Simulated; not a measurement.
**Molecular dynamics of Sr2MgReO6**

Input file:

```yaml
accuracy: low
crystal:
  lattice:
    - [5.733055, 0.0, 0.0]
    - [0.0, 5.733055, 0.0]
    - [0.0, 0.0, 8.196916]
  atoms:
    - { symbol: Sr, position: [0.5, 0.0, 0.25] }
    - { symbol: Sr, position: [0.0, 0.5, 0.25] }
    - { symbol: Mg, position: [0.0, 0.0, 0.5] }
    - { symbol: Re, position: [0.0, 0.0, 0.0] }
    - { symbol: O, position: [0.0, 0.0, 0.242444] }
    - { symbol: O, position: [0.0, 0.0, 0.757556] }
    - { symbol: O, position: [0.2909565, 0.2261565, 0.5] }
    - { symbol: O, position: [0.2090435, 0.2738435, 0.0] }
    - { symbol: O, position: [0.7738435, 0.2909565, 0.5] }
    - { symbol: O, position: [0.7261565, 0.2090435, 0.0] }
    - { symbol: Sr, position: [0.0, 0.5, 0.75] }
    - { symbol: Sr, position: [0.5, 0.0, 0.75] }
    - { symbol: Mg, position: [0.5, 0.5, 0.0] }
    - { symbol: Re, position: [0.5, 0.5, 0.5] }
    - { symbol: O, position: [0.5, 0.5, 0.742444] }
    - { symbol: O, position: [0.5, 0.5, 0.257556] }
    - { symbol: O, position: [0.7909565, 0.7261565, 0.0] }
    - { symbol: O, position: [0.7090435, 0.7738435, 0.5] }
    - { symbol: O, position: [0.2738435, 0.7909565, 0.0] }
    - { symbol: O, position: [0.2261565, 0.7090435, 0.5] }
basis:
  ecutwfc: 420.0
kpoints:
  mp_grid: { grid: [2, 2, 1] }
hamiltonian:
  xc: pbe
scf:
  occupations: { method: fermi_dirac, width: 0.002 }
  lower_state_search: "off"
  max_iter: 78
md:
  timestep: 1
  n_steps: 200
  ensemble: nvt_langevin
  temperature: 1500.0
  initial_velocities: maxwell_boltzmann
  seed: 849443
  friction: 0.01
```

Launched with:

```bash
$ dft run input.yaml --threads 1 --pin off --max-ram 3072MiB --backend cpu --events-out ev --progress --plain --runs-dir out
```

It starts from an unrelaxed structure (largest force component 1.09 eV/Å).

Output, in part (step lines):

```
md step     0: t =     0.00 fs  T =  1425.0 K  F+E_penalty+E_count = -46588.95063913 eV  E_kin = 3.683910 eV  (11 SCF iters)
md step     1: t =     1.00 fs  T =  1447.0 K  F+E_penalty+E_count = -46588.95174085 eV  E_kin = 3.740701 eV  (11 SCF iters)
md step     2: t =     2.00 fs  T =  1466.1 K  F+E_penalty+E_count = -46588.93330048 eV  E_kin = 3.790158 eV  (11 SCF iters)
md step     3: t =     3.00 fs  T =  1449.1 K  F+E_penalty+E_count = -46588.90282067 eV  E_kin = 3.746265 eV  (10 SCF iters)
md step     4: t =     4.00 fs  T =  1498.0 K  F+E_penalty+E_count = -46588.85765122 eV  E_kin = 3.872501 eV  (11 SCF iters)
md step     5: t =     5.00 fs  T =  1533.0 K  F+E_penalty+E_count = -46588.79258915 eV  E_kin = 3.963084 eV  (7 SCF iters)
md step     6: t =     6.00 fs  T =  1446.8 K  F+E_penalty+E_count = -46588.70113794 eV  E_kin = 3.740251 eV  (7 SCF iters)
md step     7: t =     7.00 fs  T =  1385.1 K  F+E_penalty+E_count = -46588.58052234 eV  E_kin = 3.580836 eV  (7 SCF iters)
[... lines left out ...]
md step   199: t =   199.00 fs  T =  1236.4 K  F+E_penalty+E_count = -46587.47266598 eV  E_kin = 3.196383 eV  (5 SCF iters)
md step   200: t =   200.00 fs  T =  1202.8 K  F+E_penalty+E_count = -46587.43853604 eV  E_kin = 3.109399 eV  (7 SCF iters)
```

The steps, from the saved trajectory:

```
time (fs)  T (K)  potential energy less start (eV)
      0.0   1425                             0.000
      6.0   1447                             0.250
     12.0   1138                             1.396
     18.0    853                             2.297
     24.0   1129                             2.006
     30.0   1088                             2.071
     36.0   1067                             2.579
     42.0    830                             2.870
     48.0   1054                             2.471
     54.0   1217                             2.095
     60.0   1186                             2.370
     66.0   1254                             2.525
     72.0   1618                             2.266
     78.0   1287                             2.723
     84.0   1059                             3.377
     90.0   1004                             3.757
     96.0   1122                             3.402
    102.0   1405                             2.835
    108.0   1380                             2.978
    114.0   1438                             2.798
    120.0   1377                             2.509
    126.0   1277                             2.757
    132.0   1153                             3.059
    138.0   1362                             2.819
    144.0   1308                             2.620
    150.0   1093                             2.917
    156.0   1213                             2.543
    162.0   1348                             2.299
    168.0   1085                             2.623
    174.0   1096                             2.617
    180.0   1228                             2.513
    186.0   1310                             2.144
    192.0   1480                             1.668
    198.0   1303                             1.456
```

All steps were run. The mean temperature of the second half is 15 % below the set value. A run of 0.2 ps of so small a system gives no equilibrium averages. The smearing is very narrow for this mesh. Limits of this set-up: coarse k mesh, low accuracy level.

Mean squared displacements from the first frame to the last, about the centre of mass: Sr 0.03 Å², Mg 0.03 Å², Re 0.01 Å², O 0.21 Å².

Last frame:

```xyz
20
Lattice="5.7331 0.0000 0.0000 0.0000 5.7331 0.0000 0.0000 0.0000 8.1969" Properties=species:S:1:pos:R:3
Sr 2.888 -0.163 2.294
Sr -0.097 2.709 2.365
Mg 0.049 -0.150 4.499
Re -0.039 -0.039 0.316
O 0.182 -0.239 2.167
O -0.116 -0.034 6.570
O 1.399 1.579 4.441
O 1.589 1.047 0.376
O 3.912 1.085 4.233
O 4.598 1.405 0.633
Sr -0.083 2.952 6.530
Sr 2.553 -0.114 6.534
Mg 2.713 2.711 0.117
Re 2.867 2.728 4.254
O 2.914 2.625 6.324
O 2.637 2.890 2.374
O 4.399 4.359 0.227
O 4.338 3.984 4.340
O 1.255 4.090 0.372
O 1.643 4.212 4.675
```

Run time: 8.5 min on 1 thread of Intel(R) Xeon(R) 6975P-C (Granite Rapids), on a shared host, peak memory 0.65 GiB.
